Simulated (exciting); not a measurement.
# Al2Pd (Fm-3m) in exciting: equation of state

Aim: energy against volume of Al2Pd in PBEsol, for its equilibrium volume and stiffness.

All numbers are computed with exciting sodium; they aren't measurements. Logs are shortened: lines on timing, memory, paths and dates and some standing lists are left out, and cuts for length are marked.

**1. Starting point**

It takes space group Fm-3m (No. 225, cubic). The conventional cell has a = 5.899 Å, b = 5.899 Å, c = 5.899 Å, α = 90.00°, β = 90.00°, γ = 90.00°. Pd (site symmetry m-3m) is surrounded by 8 Al at 2.55 Å. Al (site symmetry -43m) has 4 Pd at 2.55 Å as nearest neighbours.

The cell comes from a database or a generator and needn't be the stable form of this composition.

**2. Equation of state, PBEsol, 16.08 Å³/atom (volume scaled by 0.94)**

Input file input.xml:

```xml
<input>
  <title>Al2Pd</title>
  <structure speciespath="./" tshift="false">
    <crystal scale="1">
      <basevect>0.000000000000 5.460031176266 5.460031176266</basevect>
      <basevect>5.460031176266 0.000000000000 5.460031176266</basevect>
      <basevect>5.460031176266 5.460031176266 0.000000000000</basevect>
    </crystal>
    <species speciesfile="Pd.xml" rmt="2.3">
      <atom coord="0.000000000000 0.000000000000 0.000000000000"/>
    </species>
    <species speciesfile="Al.xml" rmt="2">
      <atom coord="0.750000000000 0.750000000000 0.750000000000"/>
      <atom coord="0.250000000000 0.250000000000 0.250000000000"/>
    </species>
  </structure>
  <groundstate do="fromscratch" ngridk="8 8 8" rgkmax="7.8" gmaxvr="14" lmaxapw="10" lmaxmat="10" lmaxvr="8" xctype="GGA_PBE_SOL" stype="Fermi Dirac" swidth="0.00183747" nempty="16" ValenceRelativity="iora*" epsengy="1e-05" epspot="1e-05" maxscl="60" outputlevel="normal"/>
</input>
```

Potentials or basis: all-electron LAPW+lo, shipped species files, valence relativity iora*.

The run is started by

```
$ OMP_NUM_THREADS=1 exciting_smp
```

INFO.OUT:

```text
================================================================================
EXCITING SODIUM started
[... 10 lines left out ...]

 Lattice vectors (cartesian) :
      0.0000000000      5.4600311763      5.4600311763
      5.4600311763      0.0000000000      5.4600311763
      5.4600311763      5.4600311763      0.0000000000

 Reciprocal lattice vectors (cartesian) :
     -0.5753799845      0.5753799845      0.5753799845
      0.5753799845     -0.5753799845      0.5753799845
      0.5753799845      0.5753799845     -0.5753799845

 Unit cell volume                           :     325.5482485181
 Brillouin zone volume                      :       0.7619460850

 Species :    1 (Pd)
     parameters loaded from                 :    Pd.xml
     name                                   :    palladium
     nuclear charge                         :     -46.00000000
     electronic charge                      :      46.00000000
     atomic mass                            :  193991.79260000
     muffin-tin radius                      :       2.30000000
     # of radial points in muffin-tin       :     350

     atomic positions (lattice) :
       1 :   0.00000000  0.00000000  0.00000000

 Species :    2 (Al)
     parameters loaded from                 :    Al.xml
     name                                   :    aluminium
     nuclear charge                         :     -13.00000000
     electronic charge                      :      13.00000000
     atomic mass                            :   49184.33493000
     muffin-tin radius                      :       2.00000000
     # of radial points in muffin-tin       :     300

     atomic positions (lattice) :
       1 :   0.75000000  0.75000000  0.75000000
       2 :   0.25000000  0.25000000  0.25000000

 Total number of atoms per unit cell        :       3

 Spin treatment                             :    spin-unpolarised

 Number of Bravais lattice symmetries       :      48
 Number of crystal symmetries               :      48

 k-point grid                               :       8    8    8
 Total number of k-points                   :      29
 k-point set is reduced with crystal symmetries

 R^MT_min * |G+k|_max (rgkmax)              :       7.80000000
 Species with R^MT_min                      :       2 (Al)
 Maximum |G+k| for APW functions            :       3.90000000
 Maximum |G| for potential and density      :      14.00000000

 G-vector grid sizes                        :      36    36    36
 Total number of G-vectors                  :   15089

 Maximum angular momentum used for
     APW functions                          :      10
     computing H and O matrix elements      :      10
     potential and density                  :       8
     inner part of muffin-tin               :       2

 Total nuclear charge                       :     -72.00000000
 Total electronic charge                    :      72.00000000
 Total core charge                          :      36.00000000
 Total valence charge                       :      36.00000000

 Number of empty states                     :      16
 Total number of valence states             :      35

 Maximum Hamiltonian size                   :     361
 Maximum number of plane-waves              :     334
 Total number of local-orbitals             :      27

 Exchange-correlation type                  :      22
     PBEsol, Phys. Rev. Lett. 100, 136406 (2008)
     Generalised gradient approximation (GGA)

[... 20 lines left out ...]
+ SCF iteration number :    1                                                  +
++++++++++++++++++++++++++++++++++++++++++++++++++++++++++++++++++++++++++++++++
 Total energy                               :     -5491.35267076
 _______________________________________________________________
 Fermi energy                               :         0.31798282
 Kinetic energy                             :      5777.23207699
 Coulomb energy                             :    -11091.54989015
 Exchange energy                            :      -173.09004783
 Correlation energy                         :        -3.94480977

 DOS at Fermi energy (states/Ha/cell)       :        54.98223351

 Electron charges :
     core                                   :        36.00000000
     core leakage                           :         0.00278482
     valence                                :        36.00000000
     interstitial                           :         6.46201593
     charge in muffin-tin spheres :
                  atom     1    Pd          :        43.38555686
                  atom     2    Al          :        11.07621361
                  atom     3    Al          :        11.07621361
     total charge in muffin-tins            :        65.53798407
     total charge                           :        72.00000000

++++++++++++++++++++++++++++++++++++++++++++++++++++++++++++++++++++++++++++++++
+ SCF iteration number :    2                                                  +
++++++++++++++++++++++++++++++++++++++++++++++++++++++++++++++++++++++++++++++++
 Total energy                               :     -5537.34602940
 _______________________________________________________________
 Fermi energy                               :         0.28475426
 Kinetic energy                             :      5748.97290763
 Coulomb energy                             :    -11108.02650556
 Exchange energy                            :      -174.33248638
 Correlation energy                         :        -3.95994508

 DOS at Fermi energy (states/Ha/cell)       :        37.99069230

 Electron charges :
     core                                   :        36.00000000
     core leakage                           :         0.00280247
     valence                                :        36.00000000
     interstitial                           :         5.50184742
     charge in muffin-tin spheres :
                  atom     1    Pd          :        44.72796324
                  atom     2    Al          :        10.88509467
                  atom     3    Al          :        10.88509467
     total charge in muffin-tins            :        66.49815258
     total charge                           :        72.00000000

 RMS change in effective potential (target) :  0.103059      ( 0.100000E-04)
 Absolute change in total energy   (target) :   45.9934      ( 0.100000E-04)
 Charge distance                   (target) :  0.383524E-01  ( 0.100000E-04)

++++++++++++++++++++++++++++++++++++++++++++++++++++++++++++++++++++++++++++++++
+ SCF iteration number :    3                                                  +
++++++++++++++++++++++++++++++++++++++++++++++++++++++++++++++++++++++++++++++++
 Total energy                               :     -5532.49756022
 _______________________________________________________________
 Fermi energy                               :         0.28676237
 Kinetic energy                             :      5751.78905267
 Coulomb energy                             :    -11106.12342037
 Exchange energy                            :      -174.20477659
 Correlation energy                         :        -3.95841594

 DOS at Fermi energy (states/Ha/cell)       :        39.96897311

 Electron charges :
     core                                   :        36.00000000
     core leakage                           :         0.00278852
     valence                                :        36.00000000
     interstitial                           :         5.58556865
     charge in muffin-tin spheres :
                  atom     1    Pd          :        44.60991236
                  atom     2    Al          :        10.90225950
                  atom     3    Al          :        10.90225950
     total charge in muffin-tins            :        66.41443135
     total charge                           :        72.00000000
[... 337 lines left out ...]
 Electron charges :
     core                                   :        36.00000000
     core leakage                           :         0.00274347
     valence                                :        36.00000000
     interstitial                           :         5.63024412
     charge in muffin-tin spheres :
                  atom     1    Pd          :        44.53753509
                  atom     2    Al          :        10.91611039
                  atom     3    Al          :        10.91611039
     total charge in muffin-tins            :        66.36975588
     total charge                           :        72.00000000

 RMS change in effective potential (target) :  0.222562E-07  ( 0.100000E-04)
 Absolute change in total energy   (target) :  0.307977E-06  ( 0.100000E-04)
 Charge distance                   (target) :  0.189407E-08  ( 0.100000E-04)

++++++++++++++++++++++++++++++++++++++++++++++++++++++++++++++++++++++++++++++++
+ SCF iteration number :   16                                                  +
++++++++++++++++++++++++++++++++++++++++++++++++++++++++++++++++++++++++++++++++
 Total energy                               :     -5529.37209870
 _______________________________________________________________
 Fermi energy                               :         0.28532025
 Kinetic energy                             :      5753.21433326
 Coulomb energy                             :    -11104.50047301
 Exchange energy                            :      -174.12823586
 Correlation energy                         :        -3.95772309

 DOS at Fermi energy (states/Ha/cell)       :        41.55340446

 Electron charges :
     core                                   :        36.00000000
     core leakage                           :         0.00274347
     valence                                :        36.00000000
     interstitial                           :         5.63024425
     charge in muffin-tin spheres :
                  atom     1    Pd          :        44.53753494
                  atom     2    Al          :        10.91611041
                  atom     3    Al          :        10.91611041
     total charge in muffin-tins            :        66.36975575
     total charge                           :        72.00000000

 RMS change in effective potential (target) :  0.106300E-07  ( 0.100000E-04)
 Absolute change in total energy   (target) :  0.562485E-05  ( 0.100000E-04)
 Charge distance                   (target) :  0.450600E-08  ( 0.100000E-04)

++++++++++++++++++++++++++++++++++++++++++++++++++++++++++++++++++++++++++++++++
| Convergency criteria checked for the last 2 iterations                       +
| Convergence targets achieved. Performing final SCF iteration                 +
++++++++++++++++++++++++++++++++++++++++++++++++++++++++++++++++++++++++++++++++
 Total energy                               :     -5529.37209969
 _______________________________________________________________
 Fermi energy                               :         0.28532025
 Kinetic energy                             :      5753.21433271
 Coulomb energy                             :    -11104.50047342
 Exchange energy                            :      -174.12823589
 Correlation energy                         :        -3.95772309

 DOS at Fermi energy (states/Ha/cell)       :        41.55340398

 Electron charges :
     core                                   :        36.00000000
     core leakage                           :         0.00274347
     valence                                :        36.00000000
     interstitial                           :         5.63024423
     charge in muffin-tin spheres :
                  atom     1    Pd          :        44.53753497
                  atom     2    Al          :        10.91611040
                  atom     3    Al          :        10.91611040
     total charge in muffin-tins            :        66.36975577
     total charge                           :        72.00000000

++++++++++++++++++++++++++++++++++++++++++++++++++++++++++++++++++++++++++++++++
[... 12 lines left out ...]
| EXCITING SODIUM stopped                                                      =
================================================================================
```

Wall time 1.8 min (1 thread of Arm Neoverse V2, shared host); peak memory 0.16 GiB.

Results:

| Quantity | Value |
| --- | --- |
| Free energy | -150461.8915 eV |
| Band gap on the k mesh | none (metal or under the smearing width) |
| All electrons inside the program's atomic spheres | Pd 44.54; Al 10.92 (radii Pd 2.3, Al 2.0 bohr) |

Caveat: the log's total energy holds no entropy term; the free energy is that total less TS from the occupations.

**3. Equation of state, PBEsol, 16.42 Å³/atom (volume scaled by 0.96)**

Changes to input.xml since step 2:

```diff
@@ -4,5 +4,5 @@
     <crystal scale="1">
-      <basevect>0.000000000000 5.460031176266 5.460031176266</basevect>
-      <basevect>5.460031176266 0.000000000000 5.460031176266</basevect>
-      <basevect>5.460031176266 5.460031176266 0.000000000000</basevect>
+      <basevect>0.000000000000 5.498483366914 5.498483366914</basevect>
+      <basevect>5.498483366914 0.000000000000 5.498483366914</basevect>
+      <basevect>5.498483366914 5.498483366914 0.000000000000</basevect>
     </crystal>
```

Potentials or basis: all-electron LAPW+lo, shipped species files, valence relativity iora*.

The run is started by

```
$ OMP_NUM_THREADS=1 exciting_smp
```

Run time: 1.8 min. Hardware: 1 thread of Arm Neoverse V2, shared host; peak memory 0.16 GiB.

It converged, with:

* Free energy: -150461.9298 eV
* Band gap on the k mesh: none (metal or under the smearing width)
* All electrons inside the program's atomic spheres: Pd 44.51; Al 10.90 (radii Pd 2.3, Al 2.0 bohr)

Caveat: the log's total energy holds no entropy term; the free energy is that total less TS from the occupations.

**4. Equation of state, PBEsol, 16.76 Å³/atom (volume scaled by 0.98)**

Changes to input.xml since step 3:

```diff
@@ -4,5 +4,5 @@
     <crystal scale="1">
-      <basevect>0.000000000000 5.498483366914 5.498483366914</basevect>
-      <basevect>5.498483366914 0.000000000000 5.498483366914</basevect>
-      <basevect>5.498483366914 5.498483366914 0.000000000000</basevect>
+      <basevect>0.000000000000 5.536405140162 5.536405140162</basevect>
+      <basevect>5.536405140162 0.000000000000 5.536405140162</basevect>
+      <basevect>5.536405140162 5.536405140162 0.000000000000</basevect>
     </crystal>
```

The run is started by

```
$ OMP_NUM_THREADS=1 exciting_smp
```

It took 1.8 min on 1 thread of Arm Neoverse V2, shared host; peak memory 0.16 GiB.

The run converged. Its results:

| Item | Value |
| --- | --- |
| Free energy | -150461.9506 eV |
| Band gap on the k mesh | none (metal or under the smearing width) |
| All electrons inside the program's atomic spheres | Pd 44.49; Al 10.89 (radii Pd 2.3, Al 2.0 bohr) |

Caveat: the log's total energy holds no entropy term; the free energy is that total less TS from the occupations.

**5. Equation of state, PBEsol, 17.11 Å³/atom**

Changes to input.xml since step 4:

```diff
@@ -4,5 +4,5 @@
     <crystal scale="1">
-      <basevect>0.000000000000 5.536405140162 5.536405140162</basevect>
-      <basevect>5.536405140162 0.000000000000 5.536405140162</basevect>
-      <basevect>5.536405140162 5.536405140162 0.000000000000</basevect>
+      <basevect>0.000000000000 5.573814417796 5.573814417796</basevect>
+      <basevect>5.573814417796 0.000000000000 5.573814417796</basevect>
+      <basevect>5.573814417796 5.573814417796 0.000000000000</basevect>
     </crystal>
```

The run is started by

```
$ OMP_NUM_THREADS=1 exciting_smp
```

Wall time 1.8 min (1 thread of Arm Neoverse V2, shared host); peak memory 0.16 GiB.

The run converged. Its results:

```yaml
Free_energy: -150461.9544 eV
Band_gap_on_the_k_mesh: none (metal or under the smearing width)
All_electrons_inside_the_program's_atomic_spheres: Pd 44.47; Al 10.87 (radii Pd 2.3, Al 2.0 bohr)
```

Caveat: the log's total energy holds no entropy term; the free energy is that total less TS from the occupations.

**6. Equation of state, PBEsol, 17.45 Å³/atom (volume scaled by 1.02)**

Changes to input.xml since step 5:

```diff
@@ -4,5 +4,5 @@
     <crystal scale="1">
-      <basevect>0.000000000000 5.573814417796 5.573814417796</basevect>
-      <basevect>5.573814417796 0.000000000000 5.573814417796</basevect>
-      <basevect>5.573814417796 5.573814417796 0.000000000000</basevect>
+      <basevect>0.000000000000 5.610728171823 5.610728171823</basevect>
+      <basevect>5.610728171823 0.000000000000 5.610728171823</basevect>
+      <basevect>5.610728171823 5.610728171823 0.000000000000</basevect>
     </crystal>
```

Potentials or basis: all-electron LAPW+lo, shipped species files, valence relativity iora*.

The run is started by

```
$ OMP_NUM_THREADS=1 exciting_smp
```

It took 2 min on 1 thread of Arm Neoverse V2, shared host; peak memory 0.16 GiB.

The run converged. Its results:

```yaml
Free_energy: -150461.9433 eV
Band_gap_on_the_k_mesh: none (metal or under the smearing width)
All_electrons_inside_the_program's_atomic_spheres: Pd 44.45; Al 10.86 (radii Pd 2.3, Al 2.0 bohr)
```

Caveat: the log's total energy holds no entropy term; the free energy is that total less TS from the occupations.

**7. Equation of state, PBEsol, 17.79 Å³/atom (volume scaled by 1.04)**

Changes to input.xml since step 6:

```diff
@@ -4,5 +4,5 @@
     <crystal scale="1">
-      <basevect>0.000000000000 5.610728171823 5.610728171823</basevect>
-      <basevect>5.610728171823 0.000000000000 5.610728171823</basevect>
-      <basevect>5.610728171823 5.610728171823 0.000000000000</basevect>
+      <basevect>0.000000000000 5.647162492505 5.647162492505</basevect>
+      <basevect>5.647162492505 0.000000000000 5.647162492505</basevect>
+      <basevect>5.647162492505 5.647162492505 0.000000000000</basevect>
     </crystal>
```

The run is started by

```
$ OMP_NUM_THREADS=1 exciting_smp
```

Run time: 1.8 min. Hardware: 1 thread of Arm Neoverse V2, shared host; peak memory 0.17 GiB.

The run converged. Its results:

| Item | Value |
| --- | --- |
| Free energy | -150461.9186 eV |
| Band gap on the k mesh | none (metal or under the smearing width) |
| All electrons inside the program's atomic spheres | Pd 44.43; Al 10.85 (radii Pd 2.3, Al 2.0 bohr) |

Caveat: the log's total energy holds no entropy term; the free energy is that total less TS from the occupations.

**8. Equation of state, PBEsol, 18.13 Å³/atom (volume scaled by 1.06)**

Changes to input.xml since step 7:

```diff
@@ -4,5 +4,5 @@
     <crystal scale="1">
-      <basevect>0.000000000000 5.647162492505 5.647162492505</basevect>
-      <basevect>5.647162492505 0.000000000000 5.647162492505</basevect>
-      <basevect>5.647162492505 5.647162492505 0.000000000000</basevect>
+      <basevect>0.000000000000 5.683132650153 5.683132650153</basevect>
+      <basevect>5.683132650153 0.000000000000 5.683132650153</basevect>
+      <basevect>5.683132650153 5.683132650153 0.000000000000</basevect>
     </crystal>
```

The run is started by

```
$ OMP_NUM_THREADS=1 exciting_smp
```

It took 2 min on 1 thread of Arm Neoverse V2, shared host; peak memory 0.17 GiB.

Results (log left out):

* Free energy: -150461.8821 eV
* Band gap on the k mesh: none (metal or under the smearing width)
* All electrons inside the program's atomic spheres: Pd 44.41; Al 10.84 (radii Pd 2.3, Al 2.0 bohr)

Caveat: the log's total energy holds no entropy term; the free energy is that total less TS from the occupations.

**9. Equation of state, PBEsol**

Potentials or basis: all-electron LAPW+lo, shipped species files, valence relativity iora*.

This step only gathers the single runs of the series.

What came out:

```
Equilibrium volume                      : 17.02 Å³/atom
Bulk modulus                            : 119 GPa
Pressure derivative of the bulk modulus : 4.0 (rough: it moves with the points fitted)
```

Energy against volume, from the lowest point:
| volume (Å³/atom) | energy (meV/atom) |
| --- | --- |
| 16.080 | 20.96 |
| 16.423 | 8.20 |
| 16.765 | 1.25 |
| 17.107 | 0.00 |
| 17.449 | 3.70 |
| 17.791 | 11.93 |
| 18.133 | 24.11 |
